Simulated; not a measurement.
# Na6Hf2H: what a guessed cell relaxes into

Where does this trial cell of Na6Hf2H go when cell and atoms are let free?

Method: DFT PBE, scalar-relativistic, plane waves, PAW.

**1. The system as given**

The structure is cubic, space group Fm-3m (No. 225). Conventional cell: a = 8.893 Å, b = 8.893 Å, c = 8.893 Å, α = 90.00°, β = 90.00°, γ = 90.00°. Around Na (site symmetry mmm) lie 2 Hf at 2.22 Å and 8 Na at 3.14 Å and 2 H at 3.14 Å. Around Hf (site symmetry -43m) lie 6 Na at 2.22 Å. Around H (site symmetry m-3m) lie 12 Na at 3.14 Å.

Coordinates:

```cif
data_structure
_symmetry_space_group_name_H-M 'P 1'
_symmetry_Int_Tables_number 1
_cell_length_a 6.2882
_cell_length_b 6.2882
_cell_length_c 6.2882
_cell_angle_alpha 60.000
_cell_angle_beta 60.000
_cell_angle_gamma 60.000
_cell_volume 175.82
loop_
_atom_site_label
_atom_site_type_symbol
_atom_site_fract_x
_atom_site_fract_y
_atom_site_fract_z
_atom_site_occupancy
Na1 Na 0.00000 0.00000 0.50000 1
Na2 Na 0.50000 0.50000 0.00000 1
Na3 Na 0.00000 0.50000 0.00000 1
Na4 Na 0.50000 0.00000 0.00000 1
Na5 Na 0.50000 0.00000 0.50000 1
Na6 Na 0.00000 0.50000 0.50000 1
Hf1 Hf 0.75000 0.75000 0.75000 1
Hf2 Hf 0.25000 0.25000 0.25000 1
H1 H 0.50000 0.50000 0.50000 1
```

A structure generator made this guess: species swapped into a database cell of NaW2O6 (Fm-3m, No. 225), with H on the Na sites, Hf on the W sites and Na on the O sites. Its size is a rough estimate.

**2. The guess as it stands, on a coarse mesh**

Contents of input.yaml:

```yaml
crystal:
  lattice:
    - [0.0, 4.44644286, 4.44644286]
    - [4.44644286, 0.0, 4.44644286]
    - [4.44644286, 4.44644286, 0.0]
  atoms:
    - { symbol: Na, position: [0.0, 0.0, 0.5] }
    - { symbol: Na, position: [0.5, 0.5, 0.0] }
    - { symbol: Na, position: [0.0, 0.5, 0.0] }
    - { symbol: Na, position: [0.5, 0.0, 0.0] }
    - { symbol: Na, position: [0.5, 0.0, 0.5] }
    - { symbol: Na, position: [0.0, 0.5, 0.5] }
    - { symbol: Hf, position: [0.75, 0.75, 0.75] }
    - { symbol: Hf, position: [0.25, 0.25, 0.25] }
    - { symbol: H, position: [0.5, 0.5, 0.5] }
basis:
  ecutwfc: 420
kpoints:
  mp_grid: { grid: [4, 4, 4] }
hamiltonian:
  xc: pbe
scf:
  occupations: { method: gaussian, width: 0.1 }
  lower_state_search: "off"
output:
  forces: true
  stress: true
  eigenvalues: true
```

The run is started by

```bash
$ dft run input.yaml --threads 1 --pin off --max-ram 2048MiB --backend cpu --events-out ev --progress --plain --runs-dir out
```

The log of the run (excerpt; [...] marks lines left out):

```text
[...]
SCF converged after 10 iterations
Free energy (F): -40344.977203 eV
[...]
E sigma→0 (E₀):  -40344.932669 eV
Entropy (-TS):   -0.089067 eV (-9.896 meV/atom)
Fermi energy:    8.050766 eV
[...]
--- Forces (eV/Å), atoms counted from 1 ---
  atom   1  Na     0.00000000    -0.00000000     0.00000000
  atom   2  Na     0.00000000    -0.00000000     0.00000000
  atom   3  Na     0.00000000     0.00000000     0.00000000
  atom   4  Na     0.00000000    -0.00000000     0.00000000
  atom   5  Na     0.00000000     0.00000000    -0.00000000
  atom   6  Na     0.00000000    -0.00000000    -0.00000000
  atom   7  Hf    -0.00000000    -0.00000000    -0.00000000
  atom   8  Hf    -0.00000000     0.00000000    -0.00000000
[...]
--- Stress (GPa, compression-positive) ---
       34.199269      -0.000000       0.000000
        0.000000      34.199269      -0.000000
        0.000000      -0.000000      34.199269
  P = ⅓ Tr σ = 34.1993 GPa (341.993 kbar)
--- Band table (eV; the first three rows and the last of 8) ---
[...]
```

Run time: 5.8 s. Hardware: 1 thread of Arm Neoverse V2, shared host; peak memory 0.45 GiB.

The probe gives pressure 34.2 GPa, largest force 0.00 eV/Å, gap on this mesh none (metal). A guess like this is first relaxed loosely on the coarse mesh.

**3. Rough relaxation on the coarse mesh**

input.yaml, as its differences from that of step 2:

```diff
@@ -28 +28,6 @@
   eigenvalues: true
+relax:
+  adjacent_minimum: "off"
+  f_tol: 0.04
+  max_steps: 70
+  cell: { stress_tol: 0.4 }
```

The run is started by

```bash
$ dft run input.yaml --threads 1 --pin off --max-ram 2048MiB --backend cpu --events-out ev --progress --plain --runs-dir out
```

The log of the run:

```text
Warning: RAYON_NUM_THREADS=1 ignored (pool sized by the plan → 1); use --threads N
Engine: dft, aarch64-unknown-linux-gnu
Pseudopotentials: kind: paw
Pseudopotential: Na, paw, valence charge 9, recommended cutoff 420 eV (normal), Na.paw
Pseudopotential: Hf, paw, valence charge 26, recommended cutoff 420 eV (normal), Hf.paw
Pseudopotential: H, paw, valence charge 1, recommended cutoff 420 eV (normal), H.paw
Functional definition: PBE
  parameter kappa = 0.804
  parameter beta = 0.06672455060314922
  exchange = pbe_x(kappa = kappa, mu = beta*pi^2/3)
  correlation = pbe_c(beta = beta)
Crystal: 9 atoms, lattice volume = 175.820 Å³
Basis set: ecut = 420 eV, 3479 PW (Γ), exchange–correlation on 90×90×90 points (8 copies of the dense FFT grid, shifted against one another)
Bands: 65, of which v1, the nominal top of the filled ones, is band 54 counted from 1 (53 counted from 0)
Symmetry: 48 space group operations
Space group: Fm-3m (ITA 225), of the structure as read, at distance tolerance 5.6e-5 Å
k-points: 8 of 64
Non-local potential: Na, projectors of the file, l = 0: 3, l = 1: 2, l = 2: 1
Non-local potential: Hf, projectors of the file, l = 0: 3, l = 1: 2, l = 2: 2, l = 3: 3
Non-local potential: H, projectors of the file, l = 0: 2, l = 1: 1
PAW form: soft (Blöchl's): semilocal exchange-correlation on the pseudo side does not see the compensation charge
PAW one-centre angular grid: Na, 110 points (default); XC on 64 Gauss nodes
PAW one-centre angular grid: Hf, 590 points (default); XC on 64 Gauss nodes
PAW one-centre angular grid: H, 110 points (default); XC on 64 Gauss nodes
Initial density: superposition of atomic densities (neutral atoms: chi_scale 0, normalization atom), corrected by the library's trained network
Initial wavefunctions: pseudopotential atomic-orbital guess
Functional: x = pbe(κ = 0.804, μ = 0.2195149727645171), c = pbe(β = 0.06672455060314922)
SCF iter   1: F=—  HF=-40346.318271 eV  |F-HF|=—  |Δ(HF+E_count)|=         —  Δρ=8.49e-2  dr2=1.43e1  ethr=1.77e-3  ⟨swp⟩=5.4  Hψ=1647  notcnv=0
preconditioner: auto → LDOS  [metal: Δε(μ)=0.009 eV  Ē_g=17.317 eV  σ=0.100 eV  W_gap=0.05  n_scr=58 (ndim 8)  ℏωp=24.9 eV  f_vac=0.175  D(μ)=19.28/eV (n_scr^D=258)  β→1.0]
SCF iter   2: F=—  HF=-40345.204786 eV  |F-HF|=—  |Δ(HF+E_count)|=    1.11e0  Δρ=4.24e-2  dr2=2.91e0  ethr=1.77e-3  ⟨swp⟩=3.1  Hψ=1154  notcnv=0  defer=25
SCF iter   3: F=—  HF=-40345.229273 eV  |F-HF|=—  |Δ(HF+E_count)|=   2.45e-2  Δρ=3.06e-2  dr2=1.49e0  ethr=1.77e-3  ⟨swp⟩=2.1  Hψ=1031  notcnv=0  defer=24
SCF iter   4: F=—  HF=-40345.026376 eV  |F-HF|=—  |Δ(HF+E_count)|=   2.03e-1  Δρ=1.90e-2  dr2=9.12e-1  ethr=1.39e-3  ⟨swp⟩=2.1  Hψ=880  notcnv=0  defer=24
SCF iter   5: F=—  HF=-40344.973772 eV  |F-HF|=—  |Δ(HF+E_count)|=   5.26e-2  Δρ=1.15e-2  dr2=2.02e-1  ethr=8.53e-4  ⟨swp⟩=2.1  Hψ=970  notcnv=0  defer=24
SCF iter   6: F=—  HF=-40344.978882 eV  |F-HF|=—  |Δ(HF+E_count)|=   5.11e-3  Δρ=5.32e-3  dr2=8.81e-2  ethr=1.88e-4  ⟨swp⟩=2.1  Hψ=1057  notcnv=0  defer=23
SCF iter   7: F=—  HF=-40344.976389 eV  |F-HF|=—  |Δ(HF+E_count)|=   2.49e-3  Δρ=8.06e-4  dr2=1.00e-3  ethr=8.23e-5  ⟨swp⟩=2.0  Hψ=929  notcnv=0  defer=23
SCF iter   8: F=—  HF=-40344.977177 eV  |F-HF|=—  |Δ(HF+E_count)|=   7.87e-4  Δρ=1.86e-4  dr2=5.38e-5  ethr=9.37e-7  ⟨swp⟩=2.0  Hψ=626  notcnv=0  defer=23
SCF iter   9: F=—  HF=-40344.977202 eV  |F-HF|=—  |Δ(HF+E_count)|=   2.50e-5  Δρ=3.43e-5  dr2=2.89e-6  ethr=5.03e-8  ⟨swp⟩=2.0  Hψ=665  notcnv=0  defer=23
SCF iter  10: F=-40344.977203 eV  HF=-40344.977203 eV  |F-HF|=4.80e-8  |Δ(HF+E_count)|=   1.26e-6  Δρ=5.49e-6  dr2=4.03e-8  ethr=9.35e-11  ⟨swp⟩=9.2  Hψ=2406  notcnv=0
SCF 1 converged in 10 iterations: F = -40344.977203 eV  dr2 = 4.03e-8
relax step   1: F+E_penalty+E_count = -40344.97720283 eV  Δ(F+E_penalty+E_count) = +0.000e0 eV  max|allowed force component| = 6.682e-18 eV/Å  Δτ_max = 0.0000 Å  P = +34.199 GPa  Ω = 175.820 Å³  (10 SCF iters, dr2 threshold 1.00e-7 eV, accepted)
[... from here on, the SCF cycles and remarks between the steps are left out ...]
relax step   2: F+E_penalty+E_count = -40349.70354613 eV  Δ(F+E_penalty+E_count) = -4.726e0 eV  max|allowed force component| = 2.698e-17 eV/Å  Δτ_max = 0.0000 Å  P = +23.045 GPa  Ω = 202.808 Å³  energy of the carried Pulay correction = -5.817e-3 eV  (10 SCF iters, dr2 threshold 9.00e-7 eV, accepted)
relax step   3: F+E_penalty+E_count = -40353.22684908 eV  Δ(F+E_penalty+E_count) = -3.523e0 eV  max|allowed force component| = 2.724e-17 eV/Å  Δτ_max = 0.0000 Å  P = +15.641 GPa  Ω = 232.424 Å³  energy of the carried Pulay correction = -1.132e-2 eV  (9 SCF iters, dr2 threshold 9.00e-7 eV, accepted)
relax step   4: F+E_penalty+E_count = -40355.78234489 eV  Δ(F+E_penalty+E_count) = -2.555e0 eV  max|allowed force component| = 1.381e-17 eV/Å  Δτ_max = 0.0000 Å  P = +9.972 GPa  Ω = 264.793 Å³  energy of the carried Pulay correction = -1.651e-2 eV  (8 SCF iters, dr2 threshold 9.00e-7 eV, accepted)
relax step   5: F+E_penalty+E_count = -40357.37406091 eV  Δ(F+E_penalty+E_count) = -1.592e0 eV  max|allowed force component| = 1.491e-17 eV/Å  Δτ_max = 0.0000 Å  P = +4.548 GPa  Ω = 300.035 Å³  energy of the carried Pulay correction = -2.139e-2 eV  (8 SCF iters, dr2 threshold 9.00e-7 eV, accepted)
relax step   6: F+E_penalty+E_count = -40357.73747832 eV  Δ(F+E_penalty+E_count) = -3.634e-1 eV  max|allowed force component| = 2.904e-17 eV/Å  Δτ_max = 0.0000 Å  P = -1.479 GPa  Ω = 337.587 Å³  energy of the carried Pulay correction = -2.588e-2 eV  (8 SCF iters, dr2 threshold 9.00e-7 eV, accepted)
relax step   7: F+E_penalty+E_count = -40357.77928462 eV  Δ(F+E_penalty+E_count) = -4.181e-2 eV  max|allowed force component| = 1.227e-17 eV/Å  Δτ_max = 0.0000 Å  P = +0.178 GPa  Ω = 327.527 Å³  energy of the carried Pulay correction = -2.474e-2 eV  (7 SCF iters, dr2 threshold 9.00e-7 eV, accepted)
relax step   8: F+E_penalty+E_count = -40359.14701469 eV  Δ(F+E_penalty+E_count) = -1.368e0 eV  max|allowed force component| = 1.696e-17 eV/Å  Δτ_max = 0.0000 Å  P = +5.880 GPa  Ω = 327.527 Å³  stress off target by 5.88e0 GPa  SCF on the basis re-selected at this cell (its energy is not comparable with the rows above)  (10 SCF iters)
relax step   9: F+E_penalty+E_count = -40360.24167741 eV  Δ(F+E_penalty+E_count) = -1.095e0 eV  max|allowed force component| = 1.452e-17 eV/Å  Δτ_max = 0.0000 Å  P = +4.095 GPa  Ω = 363.150 Å³  energy of the carried Pulay correction = -3.748e-3 eV  (8 SCF iters, dr2 threshold 9.00e-7 eV, accepted)
relax step  10: F+E_penalty+E_count = -40361.11789720 eV  Δ(F+E_penalty+E_count) = -8.762e-1 eV  max|allowed force component| = 1.503e-17 eV/Å  Δτ_max = 0.0000 Å  P = +2.517 GPa  Ω = 406.471 Å³  energy of the carried Pulay correction = -9.547e-3 eV  (7 SCF iters, dr2 threshold 9.00e-7 eV, accepted)
relax step  11: F+E_penalty+E_count = -40361.65123895 eV  Δ(F+E_penalty+E_count) = -5.333e-1 eV  max|allowed force component| = 7.838e-18 eV/Å  Δτ_max = 0.0000 Å  P = +1.224 GPa  Ω = 453.107 Å³  energy of the carried Pulay correction = -1.474e-2 eV  (7 SCF iters, dr2 threshold 9.00e-7 eV, accepted)
relax step  12: F+E_penalty+E_count = -40361.82966966 eV  Δ(F+E_penalty+E_count) = -1.784e-1 eV  max|allowed force component| = 2.172e-17 eV/Å  Δτ_max = 0.0000 Å  P = -0.059 GPa  Ω = 503.180 Å³  energy of the carried Pulay correction = -1.940e-2 eV  (6 SCF iters, dr2 threshold 9.00e-7 eV, accepted)
relax step  13: F+E_penalty+E_count = -40362.02887820 eV  Δ(F+E_penalty+E_count) = -1.992e-1 eV  max|allowed force component| = 1.953e-17 eV/Å  Δτ_max = 0.0000 Å  P = +0.672 GPa  Ω = 503.180 Å³  stress off target by 6.72e-1 GPa  SCF on the basis re-selected at this cell (its energy is not comparable with the rows above)  (10 SCF iters)
relax step  14: F+E_penalty+E_count = -40362.11882521 eV  Δ(F+E_penalty+E_count) = -8.995e-2 eV  max|allowed force component| = 8.995e-18 eV/Å  Δτ_max = 0.0000 Å  P = +0.334 GPa  Ω = 532.756 Å³  energy of the carried Pulay correction = -1.722e-3 eV  (6 SCF iters, dr2 threshold 9.00e-7 eV, accepted)
relax step  15: F+E_penalty+E_count = -40362.15228224 eV  Δ(F+E_penalty+E_count) = -3.346e-2 eV  max|allowed force component| = 1.683e-17 eV/Å  Δτ_max = 0.0000 Å  P = +0.032 GPa  Ω = 565.535 Å³  energy of the carried Pulay correction = -4.738e-3 eV  (8 SCF iters, accepted)
relax step  16: F+E_penalty+E_count = -40362.15509585 eV  Δ(F+E_penalty+E_count) = -2.814e-3 eV  max|allowed force component| = 1.272e-17 eV/Å  Δτ_max = 0.0000 Å  P = +0.026 GPa  Ω = 565.535 Å³  stress off target by 2.60e-2 GPa  SCF on the basis re-selected at this cell (its energy is not comparable with the rows above)  (10 SCF iters)
basis re-selected at this cell: Δ(F+E_penalty+E_count) = -2.814e-3 eV, ΔP = -0.006 GPa vs the last step (what re-selecting the basis moved, of the pressure what is left beyond the Pulay correction that the steps carried, after the strain that the cell walked since its last selection, with what the two solves' SCF thresholds leave and, on support functions, any second-order correction that the steps lacked; it is no measure of the basis error at this ecutwfc). The dense FFT grid was sized anew with the basis: this SCF ran on 64×64×64 points, the steps before it on 60×60×60, so part of this shift can come from that change (see relax.cell in the input reference). This SCF's stress stands 2.60e-2 GPa from its target on what of the cell is left free (relax.cell.stress_tol is 4.00e-1 GPa) and its largest allowed force component is 1.27e-17 eV/Å (relax.f_tol is 4.00e-2 eV/Å): within both
SCF converged after 10 iterations
Free energy (F): -40362.155096 eV
Harris-Foulkes:  -40362.155096 eV  (|F-HF|=5.82e-10)
Internal energy: -40362.072368 eV  (E = F + TS)
E sigma→0 (E₀):  -40362.113732 eV
Entropy (-TS):   -0.082728 eV (-9.192 meV/atom)
Fermi energy:    0.472112 eV
--- Per-component energies (eV) ---
  E_band       = -2505.854749
  E_kinetic    = 1575.331728
  E_local      = -30251.269285  (includes V_loc(G=0)·N_el)
  E_nonlocal   = -1797.935255
  E_hartree    = 13093.185382
  E_xc         = -828.055875
  E_vxc        = -824.091015  (∫ρ·V_xc dr)
  E_paw        = -15433.548452  (= ΣΔE_a)
  E_vpaw       = 2605.741150  (= ΣTr[D̂ρ^β])
  E_aug_tail   = -0.001112  (compensation charges beyond the density's cutoff)
  E_ewald      = -6719.779499
  E_smearing   = -0.082728  (= −TS)
  E_closure    = -0.000000  (closes the sum)
  Σ components = -40362.155096   (vs F -40362.155096, Δ=0.00e0)
--- Forces (eV/Å), atoms counted from 1 ---
  atom   1  Na     0.00000000    -0.00000000    -0.00000000
  atom   2  Na     0.00000000     0.00000000     0.00000000
  atom   3  Na     0.00000000     0.00000000    -0.00000000
  atom   4  Na     0.00000000    -0.00000000    -0.00000000
  atom   5  Na     0.00000000    -0.00000000    -0.00000000
  atom   6  Na     0.00000000    -0.00000000     0.00000000
  atom   7  Hf     0.00000000    -0.00000000    -0.00000000
  atom   8  Hf    -0.00000000     0.00000000     0.00000000
  atom   9  H      0.00000000     0.00000000    -0.00000000
  max |Σ_I F_I| component: 2.31e-18 eV/Å
--- Stress (GPa, compression-positive) ---
        0.026031      -0.000000      -0.000000
       -0.000000       0.026031      -0.000000
       -0.000000      -0.000000       0.026031
  P = ⅓ Tr σ = 0.0260 GPa (0.260 kbar)
--- Band table (eV; the first three rows and the last of 8) ---
  k-point 0: bands = ["-63.0774", "-63.0774", "-52.3184", "-52.3183", "-52.3183", "-52.3183", "-52.3183", "-52.3183", "-31.6833", "-31.6833", "-31.6833", "-31.6829", "-31.6829", "-31.6829", "-24.2470", "-24.2470", "-24.2470", "-24.2462", "-24.2462", "-24.2462", "-24.2460", "-24.2460", "-24.2460", "-24.2452", "-24.2452", "-24.2452", "-24.2396", "-24.2367", "-24.2367", "-24.2362", "-24.2362", "-24.2362", "-13.1042", "-13.1042", "-13.0499", "-13.0499", "-13.0499", "-13.0499", "-13.0499", "-13.0499", "-13.0041", "-13.0041", "-13.0041", "-13.0039", "-13.0039", "-13.0039", "-2.7265", "-1.9226", "-0.0360", "0.1573", "0.1573", "0.5268", "0.5268", "0.5268", "0.5321", "0.5321", "0.5321", "0.7069", "0.7069", "0.8990", "0.8990", "0.8990", "1.5399", "1.5399", "1.5399"]
[... 3 lines left out ...]
--- Relaxed structure (13 steps of the walk, 13 accepted, 3 SCFs on fresh bases) ---
  F+E_penalty+E_count = -40362.15509585 eV   max|allowed force component| = 1.272e-17 eV/Å   (the final SCF, on the basis selected at the relaxed cell)
  cell:  # Å, volume = 565.5349 Å³
    - [1.2738413709738029e-34, 6.5636154265841204, 6.5636154265841204]
    - [6.5636154265841204, -1.4589481566314228e-33, 6.5636154265841204]
    - [6.5636154265841204, 6.5636154265841204, -4.3378335189424405e-33]
  atoms:
    - { symbol: Na, position: [-3.2087986823739436e-34, -3.2087986823739436e-34, 0.49999999999999994] }
    - { symbol: Na, position: [0.49999999999999994, 0.49999999999999994, 0.0] }
    - { symbol: Na, position: [0.0, 0.49999999999999994, 0.0] }
    - { symbol: Na, position: [0.49999999999999994, 0.0, 0.0] }
    - { symbol: Na, position: [0.49999999999999994, 0.0, 0.4999999999999999] }
    - { symbol: Na, position: [0.0, 0.49999999999999994, 0.4999999999999999] }
    - { symbol: Hf, position: [0.7499999999999999, 0.7499999999999999, 0.7499999999999999] }
    - { symbol: Hf, position: [0.24999999999999997, 0.24999999999999997, 0.24999999999999997] }
    - { symbol: H, position: [0.49999999999999994, 0.49999999999999994, 0.49999999999999994] }
```

Run time: 2.6 min. Hardware: 1 thread of Arm Neoverse V2, shared host; peak memory 0.78 GiB.

The steps of the relaxation:

| step | E - E(step 1) (eV/cell) | largest force component (eV/Å) | pressure (GPa) | volume (Å³) |
| --- | --- | --- | --- | --- |
| 1 | 0.0000 | 0.0000 | 34.20 | 175.82 |
| 2 | -4.7263 | 0.0000 | 23.04 | 202.81 |
| 3 | -8.2496 | 0.0000 | 15.64 | 232.42 |
| 4 | -10.8051 | 0.0000 | 9.97 | 264.79 |
| 5 | -12.3969 | 0.0000 | 4.55 | 300.03 |
| 6 | -12.7603 | 0.0000 | -1.48 | 337.59 |
| 7 | -12.8021 | 0.0000 | 0.18 | 327.53 |
| 8 | -14.1698 | 0.0000 | 5.88 | 327.53 |
| 9 | -15.2645 | 0.0000 | 4.10 | 363.15 |
| 10 | -16.1407 | 0.0000 | 2.52 | 406.47 |
| 11 | -16.6740 | 0.0000 | 1.22 | 453.11 |
| 12 | -16.8525 | 0.0000 | -0.06 | 503.18 |
| 13 | -17.0517 | 0.0000 | 0.67 | 503.18 |
| 14 | -17.1416 | 0.0000 | 0.33 | 532.76 |
| 15 | -17.1751 | 0.0000 | 0.03 | 565.53 |
| 16 | -17.1779 | 0.0000 | 0.03 | 565.53 |

Step 1 is the start. Steps 8, 13, 16 each repeat the geometry before them on a plane-wave basis chosen anew, so the energy can jump there without any move.

Lengths and angles in the start's conventional setting:

|  | before | after | change |
| --- | --- | --- | --- |
| a (Å) | 8.893 | 13.127 | +47.6 % |
| b (Å) | 8.893 | 13.127 | +47.6 % |
| c (Å) | 8.893 | 13.127 | +47.6 % |
| volume (Å³/atom) | 19.54 | 62.84 | +221.7 % |
| shortest distance (Å) | 2.223 | 3.282 | +47.6 % |
| space group (0.01 Å) | Fm-3m | Fm-3m | same |

Forces and stress were held to the start's 48 operations: a distortion of lower symmetry was not tested.

**4. Relaxation on the finer mesh**

The end of the coarse run is made exact in the group found at a tolerance of 0.06 Å and reduced to its primitive cell.

input.yaml, as its differences from that of step 3:

```diff
@@ -2,5 +2,5 @@
   lattice:
-    - [0.0, 4.44644286, 4.44644286]
-    - [4.44644286, 0.0, 4.44644286]
-    - [4.44644286, 4.44644286, 0.0]
+    - [0.0, 6.5636154266, 6.5636154266]
+    - [6.5636154266, 0.0, 6.5636154266]
+    - [6.5636154266, 6.5636154266, 0.0]
   atoms:
@@ -18,3 +18,3 @@
 kpoints:
-  mp_grid: { grid: [4, 4, 4] }
+  mp_grid: { grid: [6, 6, 6] }
 hamiltonian:
@@ -23,3 +23,2 @@
   occupations: { method: gaussian, width: 0.1 }
-  lower_state_search: "off"
 output:
@@ -30,4 +29,4 @@
   adjacent_minimum: "off"
-  f_tol: 0.04
-  max_steps: 70
-  cell: { stress_tol: 0.4 }
+  f_tol: 0.01
+  max_steps: 80
+  cell: { stress_tol: 0.05 }
```

The run is started by

```bash
$ dft run input.yaml --threads 1 --pin off --max-ram 2048MiB --backend cpu --events-out ev --progress --plain --runs-dir out
```

The log of the run (excerpt; [...] marks lines left out):

```text
Warning: RAYON_NUM_THREADS=1 ignored (pool sized by the plan → 1); use --threads N
[...]
Pseudopotentials: kind: paw
Pseudopotential: Na, paw, valence charge 9, recommended cutoff 420 eV (normal), Na.paw
Pseudopotential: Hf, paw, valence charge 26, recommended cutoff 420 eV (normal), Hf.paw
Pseudopotential: H, paw, valence charge 1, recommended cutoff 420 eV (normal), H.paw
Functional definition: PBE
[...]
Crystal: 9 atoms, lattice volume = 565.535 Å³
Basis set: ecut = 420 eV, 11017 PW (Γ), exchange–correlation on 128×128×128 points (8 copies of the dense FFT grid, shifted against one another)
Bands: 65, of which v1, the nominal top of the filled ones, is band 54 counted from 1 (53 counted from 0)
Symmetry: 48 space group operations
Space group: Fm-3m (ITA 225), of the structure as read, at distance tolerance 8.3e-5 Å
k-points: 16 of 216
[...]
        0.027406      -0.000000       0.000000
       -0.000000       0.027406      -0.000000
        0.000000       0.000000       0.027406
  P = ⅓ Tr σ = 0.0274 GPa (0.274 kbar)
--- Band table (eV; the first three rows and the last of 16) ---
[...]
--- Relaxed structure (1 steps of the walk, 1 accepted, 1 SCFs on fresh bases) ---
  F+E_penalty+E_count = -40362.15208453 eV   max|allowed force component| = 3.212e-18 eV/Å   (the final SCF, on the basis selected at the relaxed cell)
  cell:  # Å, volume = 565.5349 Å³
    - [0.0, 6.5636154266, 6.5636154266]
    - [6.5636154266, 0.0, 6.5636154266]
    - [6.5636154266, 6.5636154266, 0.0]
  atoms:
    - { symbol: Na, position: [0.0, 0.0, 0.5] }
    - { symbol: Na, position: [0.5, 0.5, 0.0] }
    - { symbol: Na, position: [0.0, 0.5, 0.0] }
    - { symbol: Na, position: [0.5, 0.0, 0.0] }
    - { symbol: Na, position: [0.5, 0.0, 0.5] }
    - { symbol: Na, position: [0.0, 0.5, 0.5] }
    - { symbol: Hf, position: [0.7499999999999999, 0.7499999999999999, 0.7499999999999999] }
    - { symbol: Hf, position: [0.25, 0.25, 0.25] }
    - { symbol: H, position: [0.5, 0.5, 0.5] }
```

Run time: 72 s. Hardware: 1 thread of Arm Neoverse V2, shared host; peak memory 0.92 GiB.

The steps of the relaxation:

```
step  energy from step 1 (eV/cell)  largest force component (eV/Å)  pressure (GPa)  volume (Å³)
   1                        0.0000                          0.0000            0.03       565.53
   2                        0.0000                          0.0000            0.03       565.53
```

Step 1 is the start. Step 2 repeats the geometry before it on a plane-wave basis chosen anew for that cell, so its energy need not be comparable with the rows above.

Lengths and angles in the start's conventional setting:

|  | before | after | change |
| --- | --- | --- | --- |
| a (Å) | 13.127 | 13.127 | 0.0 % |
| b (Å) | 13.127 | 13.127 | 0.0 % |
| c (Å) | 13.127 | 13.127 | 0.0 % |
| volume (Å³/atom) | 62.84 | 62.84 | 0.0 % |
| shortest distance (Å) | 3.282 | 3.282 | 0.0 % |
| space group (0.01 Å) | Fm-3m | Fm-3m | same |

The run keeps the 48 symmetry operations of the start, so it could not have lowered the symmetry.

(Part 1 of 2 ends here.)
